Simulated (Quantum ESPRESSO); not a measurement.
# FeB2 (P6/mmm) in Quantum ESPRESSO: further runs

Runs on FeB2. Level: PBEsol. Tasks: single point, equation of state.

All numbers are computed with Quantum ESPRESSO 7.5; they aren't measurements. Logs are shortened: lines on timing, memory, paths and dates and some standing lists are left out, and cuts for length are marked.

**1. The structure**

Symmetry: P6/mmm, No. 191, hexagonal system. Conventional cell: a = 3.045 Å, b = 3.045 Å, c = 3.035 Å, α = 90.00°, β = 90.00°, γ = 120.00°. Around Fe (site symmetry 6/mmm) lie 12 B at 2.32 Å. B (site symmetry -6m2) is surrounded by 3 B at 1.76 Å.

**2. Single point, PBEsol, collinear spin, ferromagnetic start, 7.64 Å³/atom**

The input, pw.in:

```
&CONTROL
  calculation = 'scf'
  prefix = 'pwscf'
  outdir = './tmp'
  pseudo_dir = './pseudo'
  tstress = .true.
  disk_io = 'nowf'
/
&SYSTEM
  ibrav = 0
  nat = 3
  ntyp = 2
  ecutwfc = 56
  ecutrho = 448
  nbnd = 21
  occupations = 'smearing'
  smearing = 'fd'
  degauss = 0.00367493
  nspin = 2
  starting_magnetization(1) = 0.1875
  starting_magnetization(2) = 0
/
&ELECTRONS
  conv_thr = 6d-10
  electron_maxstep = 120
  mixing_beta = 0.3
/
ATOMIC_SPECIES
Fe    55.8450 fe_pbesol_v1.5.uspp.F.UPF
B     10.8100 b_pbesol_v1.4.uspp.F.UPF
CELL_PARAMETERS angstrom
   2.9828397010    0.0000000000    0.0000000000
  -1.4914198505    2.5832149565    0.0000000000
   0.0000000000    0.0000000000    2.9730438400
ATOMIC_POSITIONS crystal
Fe     0.0000000000    0.0000000000    0.0000000000
B      0.6666666667    0.3333333333    0.5000000000
B      0.3333333333    0.6666666667    0.5000000000
K_POINTS automatic
10 10 9 0 0 0
```

Potentials or basis: GBRV 1.5 PBEsol.

Started as:

```sh
$ OMP_NUM_THREADS=1 mpirun -n 2 pw.x -nk 2 -in pw.in > pw.out
```

pw.out:

```text
This program is part of the open-source Quantum ESPRESSO suite
     for quantum simulation of materials; please cite
[... 13 lines left out ...]
     --------------------
     sticks:   dense  smooth     PW     G-vecs:    dense   smooth      PW
     Sum         967     499    151                24631     8733    1509

     Using Slab Decomposition

     bravais-lattice index     =            0
     lattice parameter (alat)  =       5.6368  a.u.
     unit-cell volume          =     154.5925 (a.u.)^3
     number of atoms/cell      =            3
     number of atomic types    =            2
     number of electrons       =        22.00
     number of Kohn-Sham states=           21
     kinetic-energy cutoff     =      56.0000  Ry
     charge density cutoff     =     448.0000  Ry
     scf convergence threshold =      6.0E-10
     mixing beta               =       0.3000
     number of iterations used =            8  plain     mixing
     Exchange-correlation= SLA  PW   PSX  PSC
                           (   1   4  10   8   0   0   0)

     celldm(1)=   5.636750  celldm(2)=   0.000000  celldm(3)=   0.000000
     celldm(4)=   0.000000  celldm(5)=   0.000000  celldm(6)=   0.000000

     crystal axes: (cart. coord. in units of alat)
               a(1) = (   1.000000   0.000000   0.000000 )
               a(2) = (  -0.500000   0.866025   0.000000 )
               a(3) = (   0.000000   0.000000   0.996716 )

     reciprocal axes: (cart. coord. in units 2 pi/alat)
               b(1) = (  1.000000  0.577350 -0.000000 )
               b(2) = (  0.000000  1.154701  0.000000 )
               b(3) = (  0.000000 -0.000000  1.003295 )

     PseudoPot. # 1 for Fe read from file:
     fe_pbesol_v1.5.uspp.F.UPF
     Pseudo is Ultrasoft + core correction, Zval = 16.0
     Generated by new atomic code, or converted to UPF format
     Using radial grid of  861 points,  6 beta functions with:
                l(1) =   0
                l(2) =   0
                l(3) =   1
                l(4) =   1
                l(5) =   2
                l(6) =   2
     Q(r) pseudized with  8 coefficients,  rinner =    1.000   1.000   1.000
                                                       1.000   1.000

     PseudoPot. # 2 for B  read from file:
     b_pbesol_v1.4.uspp.F.UPF
     Pseudo is Ultrasoft + core correction, Zval =  3.0
     Generated by new atomic code, or converted to UPF format
     Using radial grid of  781 points,  4 beta functions with:
                l(1) =   0
                l(2) =   0
                l(3) =   1
                l(4) =   1
     Q(r) pseudized with  8 coefficients,  rinner =    1.100   1.100   1.100

     atomic species   valence    mass     pseudopotential
     Fe               16.00    55.84500     Fe( 1.00)
     B                 3.00    10.81000     B ( 1.00)

     Starting magnetic structure
     atomic species   magnetization
     Fe              0.188
     B               0.000

     24 Sym. Ops., with inversion, found

   Cartesian axes

     site n.     atom                  positions (alat units)
         1        Fe     tau(   1) = (   0.0000000   0.0000000   0.0000000  )
         2        B      tau(   2) = (   0.5000000   0.2886751   0.4983580  )
         3        B      tau(   3) = (  -0.0000000   0.5773503   0.4983580  )

     number of k points=    70  Fermi-Dirac smearing, width (Ry)=  0.0037
                       cart. coord. in units 2pi/alat
        k(    1) = (   0.0000000   0.0000000   0.0000000), wk =   0.0011111
        k(    2) = (   0.0000000   0.0000000   0.1114772), wk =   0.0022222
        k(    3) = (   0.0000000   0.0000000   0.2229544), wk =   0.0022222
        k(    4) = (   0.0000000   0.0000000   0.3344316), wk =   0.0022222
        k(    5) = (   0.0000000   0.0000000   0.4459088), wk =   0.0022222
        k(    6) = (   0.0000000   0.1154701   0.0000000), wk =   0.0066667
[... 62 lines left out ...]
        k(   69) = (   0.3000000   0.5196152   0.3344316), wk =   0.0133333
        k(   70) = (   0.3000000   0.5196152   0.4459088), wk =   0.0133333

     Dense  grid:    24631 G-vectors     FFT dimensions: (  40,  40,  40)

     Smooth grid:     8733 G-vectors     FFT dimensions: (  27,  27,  27)

     Check: negative core charge=   -0.000023
     Generating pointlists ...
     new r_m :   0.3146 (alat units)  1.7734 (a.u.) for type    1
     new r_m :   0.2382 (alat units)  1.3424 (a.u.) for type    2

     Initial potential from superposition of free atoms

     starting charge      20.9994, renormalised to      22.0000
     Starting wfcs are   21 randomized atomic wfcs

     Self-consistent Calculation

     iteration #  1     ecut=    56.00 Ry     beta= 0.30
     Davidson diagonalization with overlap
     ethr =  1.00E-02,  avg # of iterations =  3.0

     total energy              =    -261.97559229 Ry
     estimated scf accuracy    <       3.01006729 Ry

     total magnetization       =     2.51 Bohr mag/cell
[... 57 lines left out ...]
     estimated scf accuracy    <       0.00103005 Ry

     total magnetization       =     1.97 Bohr mag/cell
     absolute magnetization    =     2.07 Bohr mag/cell

     iteration #  8     ecut=    56.00 Ry     beta= 0.30
     Davidson diagonalization with overlap
     ethr =  4.68E-06,  avg # of iterations =  1.3

     total energy              =    -262.92662919 Ry
     estimated scf accuracy    <       0.00033842 Ry

     total magnetization       =     1.91 Bohr mag/cell
     absolute magnetization    =     2.01 Bohr mag/cell

     iteration #  9     ecut=    56.00 Ry     beta= 0.30
     Davidson diagonalization with overlap
     ethr =  1.54E-06,  avg # of iterations =  1.1

     total energy              =    -262.92664482 Ry
     estimated scf accuracy    <       0.00028984 Ry

     total magnetization       =     1.88 Bohr mag/cell
     absolute magnetization    =     1.98 Bohr mag/cell

     iteration # 10     ecut=    56.00 Ry     beta= 0.30
     Davidson diagonalization with overlap
     ethr =  1.32E-06,  avg # of iterations =  1.0

     total energy              =    -262.92639013 Ry
     estimated scf accuracy    <       0.00016069 Ry

     total magnetization       =     1.81 Bohr mag/cell
     absolute magnetization    =     1.91 Bohr mag/cell

     iteration # 11     ecut=    56.00 Ry     beta= 0.30
     Davidson diagonalization with overlap
     ethr =  7.30E-07,  avg # of iterations =  2.0

     total energy              =    -262.92690623 Ry
     estimated scf accuracy    <       0.00007524 Ry

     total magnetization       =     1.64 Bohr mag/cell
     absolute magnetization    =     1.73 Bohr mag/cell
[... 21 lines left out ...]
     iteration # 14     ecut=    56.00 Ry     beta= 0.30
     Davidson diagonalization with overlap
     ethr =  7.79E-08,  avg # of iterations =  2.7

     total energy              =    -262.92697030 Ry
     estimated scf accuracy    <       0.00000263 Ry

     total magnetization       =     1.48 Bohr mag/cell
     absolute magnetization    =     1.57 Bohr mag/cell

     iteration # 15     ecut=    56.00 Ry     beta= 0.30
     Davidson diagonalization with overlap
     ethr =  1.19E-08,  avg # of iterations =  2.1

     total energy              =    -262.92690082 Ry
     estimated scf accuracy    <       0.00000222 Ry

     total magnetization       =     1.46 Bohr mag/cell
     absolute magnetization    =     1.54 Bohr mag/cell

     iteration # 16     ecut=    56.00 Ry     beta= 0.30
     Davidson diagonalization with overlap
     ethr =  1.01E-08,  avg # of iterations =  3.0

     total energy              =    -262.92694461 Ry
     estimated scf accuracy    <       0.00000328 Ry

     total magnetization       =     1.52 Bohr mag/cell
     absolute magnetization    =     1.61 Bohr mag/cell

     iteration # 17     ecut=    56.00 Ry     beta= 0.30
     Davidson diagonalization with overlap
     ethr =  1.01E-08,  avg # of iterations =  2.7

     total energy              =    -262.92698354 Ry
     estimated scf accuracy    <       0.00000034 Ry

     total magnetization       =     1.47 Bohr mag/cell
     absolute magnetization    =     1.56 Bohr mag/cell

     iteration # 18     ecut=    56.00 Ry     beta= 0.30
     Davidson diagonalization with overlap
     ethr =  1.54E-09,  avg # of iterations =  1.4

     total energy              =    -262.92698277 Ry
     estimated scf accuracy    <       0.00000005 Ry

     total magnetization       =     1.47 Bohr mag/cell
     absolute magnetization    =     1.56 Bohr mag/cell

     iteration # 19     ecut=    56.00 Ry     beta= 0.30
     Davidson diagonalization with overlap
     ethr =  2.26E-10,  avg # of iterations =  2.5

     total energy              =    -262.92698368 Ry
     estimated scf accuracy    <       0.00000005 Ry

     total magnetization       =     1.47 Bohr mag/cell
     absolute magnetization    =     1.55 Bohr mag/cell

     iteration # 20     ecut=    56.00 Ry     beta= 0.30
     Davidson diagonalization with overlap
     ethr =  2.13E-10,  avg # of iterations =  2.0

     total energy              =    -262.92698367 Ry
     estimated scf accuracy    <          5.0E-09 Ry

     total magnetization       =     1.47 Bohr mag/cell
     absolute magnetization    =     1.55 Bohr mag/cell

     iteration # 21     ecut=    56.00 Ry     beta= 0.30
     Davidson diagonalization with overlap
     ethr =  2.27E-11,  avg # of iterations =  2.6

     Magnetic moment per site  (integrated on atomic sphere of radius R)
     atom   1 (R=0.315)  charge= 14.0253  magn=  1.3948
     atom   2 (R=0.238)  charge=  1.3186  magn=  0.0184
     atom   3 (R=0.238)  charge=  1.3186  magn=  0.0184

     End of self-consistent calculation

     Number of k-points >= 100: set verbosity='high' to print the bands.

     the Fermi energy is    16.2071 ev

!    total energy              =    -262.92698374 Ry
     estimated scf accuracy    <          2.0E-10 Ry
     smearing contrib. (-TS)   =      -0.00201022 Ry
     internal energy E=F+TS    =    -262.92497353 Ry

     The total energy is F=E-TS. E is the sum of the following terms:
     one-electron contribution =    -136.48132464 Ry
     hartree contribution      =      81.03939430 Ry
     xc contribution           =     -34.93009773 Ry
     ewald contribution        =    -172.55294546 Ry

     total magnetization       =     1.47 Bohr mag/cell
     absolute magnetization    =     1.56 Bohr mag/cell

     convergence has been achieved in  21 iterations

     Computing stress (Cartesian axis) and pressure

          total   stress  (Ry/bohr**3)                   (kbar)     P=     -111.66
  -0.00060814   0.00000000   0.00000000          -89.46        0.00        0.00
   0.00000000  -0.00060814   0.00000000            0.00      -89.46        0.00
   0.00000000   0.00000000  -0.00106083            0.00        0.00     -156.05

=------------------------------------------------------------------------------=
   JOB DONE.
=------------------------------------------------------------------------------=
```

Wall time 48 s (2 MPI ranks of AMD EPYC 7R43 (Zen 3), shared host); peak memory 0.26 GiB.

Results:

- Free energy: -3577.3039 eV
- Pressure: -11.2 GPa
- Band gap on the k mesh: none (metal or under the smearing width)
- Net moment: 1.47 μB per cell
- Absolute moment: 1.56 μB per cell
- Site moments: Fe +1.39; B +0.02 μB
- Valence electrons inside the program's atomic spheres: Fe 14.03; B 1.32

Caveat: a cell with one magnetic atom can't hold antiferromagnetic order, which such compounds often take.

**3. Single point, PBEsol, collinear spin, ferromagnetic start, 7.80 Å³/atom**

Edit pw.in of step 2 so:

```diff
@@ -31,5 +31,5 @@
 CELL_PARAMETERS angstrom
-   2.9828397010    0.0000000000    0.0000000000
-  -1.4914198505    2.5832149565    0.0000000000
-   0.0000000000    0.0000000000    2.9730438400
+   3.0038463065    0.0000000000    0.0000000000
+  -1.5019231533    2.6014072105    0.0000000000
+   0.0000000000    0.0000000000    2.9939814582
 ATOMIC_POSITIONS crystal
```

Potentials or basis: GBRV 1.5 PBEsol.

Started as:

```sh
$ OMP_NUM_THREADS=1 mpirun -n 2 pw.x -nk 2 -in pw.in > pw.out
```

Wall time 53 s (2 MPI ranks of AMD EPYC 7R43 (Zen 3), shared host); peak memory 0.26 GiB.

Results (log left out):

```yaml
Free_energy: -3577.2691 eV
Pressure: -12.2 GPa
Band_gap_on_the_k_mesh: none (metal or under the smearing width)
Net_moment: 1.95 μB per cell
Absolute_moment: 2.05 μB per cell
Site_moments: Fe +1.82; B +0.04 μB
Valence_electrons_inside_the_program's_atomic_spheres: Fe 14.03; B 1.33
```

Caveat: a cell with one magnetic atom can't hold antiferromagnetic order, which such compounds often take.

**4. Single point, PBEsol, collinear spin, ferromagnetic start, 7.96 Å³/atom**

Edit pw.in of step 3 so:

```diff
@@ -31,5 +31,5 @@
 CELL_PARAMETERS angstrom
-   3.0038463065    0.0000000000    0.0000000000
-  -1.5019231533    2.6014072105    0.0000000000
-   0.0000000000    0.0000000000    2.9939814582
+   3.0245631426    0.0000000000    0.0000000000
+  -1.5122815713    2.6193485168    0.0000000000
+   0.0000000000    0.0000000000    3.0146302587
 ATOMIC_POSITIONS crystal
```

Started as:

```sh
$ OMP_NUM_THREADS=1 mpirun -n 2 pw.x -nk 2 -in pw.in > pw.out
```

It took 40 s on 2 MPI ranks of AMD EPYC 7R43 (Zen 3), shared host; peak memory 0.28 GiB.

Results (log left out):

| Quantity | Value |
| --- | --- |
| Free energy | -3577.2284 eV |
| Pressure | -14.5 GPa |
| Band gap on the k mesh | none (metal or under the smearing width) |
| Net moment | 2.19 μB per cell |
| Absolute moment | 2.29 μB per cell |
| Site moments | Fe +2.03; B +0.05 μB |
| Valence electrons inside the program's atomic spheres | Fe 14.04; B 1.34 |

Caveat: a cell with one magnetic atom can't hold antiferromagnetic order, which such compounds often take.

**5. Single point, PBEsol, collinear spin, ferromagnetic start, 8.12 Å³/atom**

Edit pw.in of step 4 so:

```diff
@@ -31,5 +31,5 @@
 CELL_PARAMETERS angstrom
-   3.0245631426    0.0000000000    0.0000000000
-  -1.5122815713    2.6193485168    0.0000000000
-   0.0000000000    0.0000000000    3.0146302587
+   3.0450000000    0.0000000000    0.0000000000
+  -1.5225000000    2.6370473545    0.0000000000
+   0.0000000000    0.0000000000    3.0350000000
 ATOMIC_POSITIONS crystal
```

Started as:

```sh
$ OMP_NUM_THREADS=1 mpirun -n 2 pw.x -nk 2 -in pw.in > pw.out
```

Wall time 34 s (2 MPI ranks of AMD EPYC 7R43 (Zen 3), shared host); peak memory 0.28 GiB.

Results (log left out):

```yaml
Free_energy: -3577.1814 eV
Pressure: -16.7 GPa
Band_gap_on_the_k_mesh: none (metal or under the smearing width)
Net_moment: 2.39 μB per cell
Absolute_moment: 2.51 μB per cell
Site_moments: Fe +2.21; B +0.05 μB
Valence_electrons_inside_the_program's_atomic_spheres: Fe 14.06; B 1.35
```

Caveat: a cell with one magnetic atom can't hold antiferromagnetic order, which such compounds often take.

**6. Single point, PBEsol, collinear spin, ferromagnetic start, 8.29 Å³/atom**

Edit pw.in of step 5 so:

```diff
@@ -31,5 +31,5 @@
 CELL_PARAMETERS angstrom
-   3.0450000000    0.0000000000    0.0000000000
-  -1.5225000000    2.6370473545    0.0000000000
-   0.0000000000    0.0000000000    3.0350000000
+   3.0651661506    0.0000000000    0.0000000000
+  -1.5325830753    2.6545117532    0.0000000000
+   0.0000000000    0.0000000000    3.0550999235
 ATOMIC_POSITIONS crystal
```

Potentials or basis: GBRV 1.5 PBEsol.

Started as:

```sh
$ OMP_NUM_THREADS=1 mpirun -n 2 pw.x -nk 2 -in pw.in > pw.out
```

Run time: 40 s. Hardware: 2 MPI ranks of AMD EPYC 7R43 (Zen 3), shared host; peak memory 0.28 GiB.

The run converged. Its results:

```
Free energy                                           : -3577.1267 eV
Pressure                                              : -19.5 GPa
Band gap on the k mesh                                : none (metal or under the smearing width)
Net moment                                            : 2.50 μB per cell
Absolute moment                                       : 2.62 μB per cell
Site moments                                          : Fe +2.31; B +0.05 μB
Valence electrons inside the program's atomic spheres : Fe 14.07; B 1.36
```

Caveat: a cell with one magnetic atom can't hold antiferromagnetic order, which such compounds often take.

**7. Single point, PBEsol, collinear spin, ferromagnetic start, 8.45 Å³/atom**

Edit pw.in of step 6 so:

```diff
@@ -31,5 +31,5 @@
 CELL_PARAMETERS angstrom
-   3.0651661506    0.0000000000    0.0000000000
-  -1.5325830753    2.6545117532    0.0000000000
-   0.0000000000    0.0000000000    3.0550999235
+   3.0850703846    0.0000000000    0.0000000000
+  -1.5425351923    2.6717493255    0.0000000000
+   0.0000000000    0.0000000000    3.0749387906
 ATOMIC_POSITIONS crystal
```

Started as:

```sh
$ OMP_NUM_THREADS=1 mpirun -n 2 pw.x -nk 2 -in pw.in > pw.out
```

It took 37 s on 2 MPI ranks of AMD EPYC 7R43 (Zen 3), shared host; peak memory 0.28 GiB.

Results (log left out):

```yaml
Free_energy: -3577.0635 eV
Pressure: -22.3 GPa
Band_gap_on_the_k_mesh: none (metal or under the smearing width)
Net_moment: 2.57 μB per cell
Absolute_moment: 2.70 μB per cell
Site_moments: Fe +2.39; B +0.06 μB
Valence_electrons_inside_the_program's_atomic_spheres: Fe 14.09; B 1.37
```

Caveat: a cell with one magnetic atom can't hold antiferromagnetic order, which such compounds often take.

**8. Single point, PBEsol, collinear spin, ferromagnetic start, 8.61 Å³/atom**

Edit pw.in of step 7 so:

```diff
@@ -31,5 +31,5 @@
 CELL_PARAMETERS angstrom
-   3.0850703846    0.0000000000    0.0000000000
-  -1.5425351923    2.6717493255    0.0000000000
-   0.0000000000    0.0000000000    3.0749387906
+   3.1047210443    0.0000000000    0.0000000000
+  -1.5523605221    2.6887672960    0.0000000000
+   0.0000000000    0.0000000000    3.0945249161
 ATOMIC_POSITIONS crystal
```

Started as:

```sh
$ OMP_NUM_THREADS=1 mpirun -n 2 pw.x -nk 2 -in pw.in > pw.out
```

It took 36 s on 2 MPI ranks of AMD EPYC 7R43 (Zen 3), shared host; peak memory 0.3 GiB.

It converged, with:

- Free energy: -3576.9922 eV
- Pressure: -24.8 GPa
- Band gap on the k mesh: none (metal or under the smearing width)
- Net moment: 2.63 μB per cell
- Absolute moment: 2.77 μB per cell
- Site moments: Fe +2.45; B +0.06 μB
- Valence electrons inside the program's atomic spheres: Fe 14.10; B 1.38

Caveat: a cell with one magnetic atom can't hold antiferromagnetic order, which such compounds often take.

**9. Equation of state, PBEsol, collinear spin, ferromagnetic start**

Potentials or basis: GBRV 1.5 PBEsol.

No new run: the results of the series are fitted here.

Results:

- Equilibrium volume: outside the volumes run

Energy against volume, from the lowest point:
```csv
volume (Å³/atom),energy (meV/atom)
7.636,0.00
7.799,11.58
7.961,25.16
8.123,40.83
8.286,59.06
8.448,80.11
8.611,103.90
```
